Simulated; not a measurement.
The system is CuSn (Sorosite).

```xyz
4
Lattice="4.1900 0.0000 0.0000 -2.0950 3.6286 0.0000 0.0000 0.0000 5.0860" Properties=species:S:1:pos:R:3 pbc="T T T"
Sn    2.0950    1.2095    3.8145
Sn    0.0000    2.4191    1.2715
Cu    0.0000    0.0000    2.5430
Cu    0.0000    0.0000    0.0000
```

Base run:

```yaml
Program: an electronic-structure code
Functional: PBEsol
Potentials_or_basis: all-electron LAPW, scalar-relativistic
Cutoff: 276 eV
Density_cutoff: 1104 eV
Basis_error_allowed: 0.002 eV/atom
k_mesh: 7 × 7 × 5
Occupations: fermi-dirac, width 0.05 eV
Spin: no spin polarisation
```

Its results: pressure -4.4 GPa.

**Question.** The run is repeated on the same cell with these changes: functional from PBEsol to LDA. What comes out?

**Answer.** Pressure -7.1 GPa.

LDA binds more tightly than PBEsol, so the same cell stands under less pressure.

Not every run made on this cell is shown here.

Wall time of the runs with 4 atoms in the input: LDA band structure, 29 s; PBEsol band structure, 30 s. They ran on 2 threads of Arm Neoverse V1. Each time covers all that its run computed. The hosts were shared, and the program was a development build.
